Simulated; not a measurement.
# MnNi3 under changes of volume

One of the cells (11.596 Å³/atom); the others are scaled copies at fixed shape and fractional positions:

```
Ni Mn
1.0
     3.59300    0.00000    0.00000
     0.00000    3.59300    0.00000
     0.00000    0.00000    3.59300
Ni Mn
3 1
Direct
  0.50000 0.50000 0.00000
  0.50000 0.00000 0.50000
  0.00000 0.50000 0.50000
  0.00000 0.00000 0.00000
```

| Property | Result |
| --- | --- |
| Program | unnamed code |
| Functional | PBEsol |
| Potentials or basis | all-electron LAPW, scalar-relativistic |
| Cutoff | 296 eV (chosen from the basis error) |
| Basis error allowed | 0.001 eV/atom |
| k mesh | 7 × 7 × 7 |
| Occupations | fermi-dirac, width 0.05 eV |
| Spin | collinear spin, ferromagnetic start |
| Starting moments | [1.0, 1.0, 1.0, 4.0] μB |

| volume (Å³/atom) | energy over the lowest point (meV/atom) | pressure (GPa) | moment (μB per cell) |
| --- | --- | --- | --- |
| 10.900 | 0.00 | -2.8 | 4.57 |
| 11.132 | 6.74 | -6.6 | 4.66 |
| 11.364 | 18.69 | -10.0 | 4.74 |
| 11.596 | 35.26 | -13.0 | 4.82 |
| 11.828 | ? | ? | ? |
| 12.060 | 80.26 | -18.0 | 4.95 |
| 12.292 | 107.79 | -20.0 | 5.00 |

Problem. What does the run at 11.828 Å³/atom give?

Solution. Energy over the lowest point 55.94 meV/atom; pressure -15.7 GPa; moment 4.88 μB per cell.

Worked out: A Birch-Murnaghan fit of order 3 (a polynomial in V^(-2/3)) to the other rows has its minimum at 10.75 Å³/atom, just outside them, with B0 = V·E''(V) = 203 GPa and B' = 4.6. It gives 55.94 meV/atom at 11.828 Å³/atom, against the run's 55.94, and -dE/dV = -15.6 GPa, against -15.7. A parabola through the other rows of the moment, of slope 0.279 μB per Å³/atom there, gives 4.89 μB, against the run's 4.88.

Energies are extrapolated to zero smearing.

Time and hardware: 7 timed runs behind this (PBEsol single point; inputs of 4 atoms) took 14 to 17 s of wall time each (median 15 s), on 4 threads of Arm Neoverse V1. Launch command: `dft run input.yaml --threads 4 --pin off --max-ram 12288MiB --backend cpu --events-out ev --progress --plain --runs-dir out`. The hosts were shared, and the program was a development build.
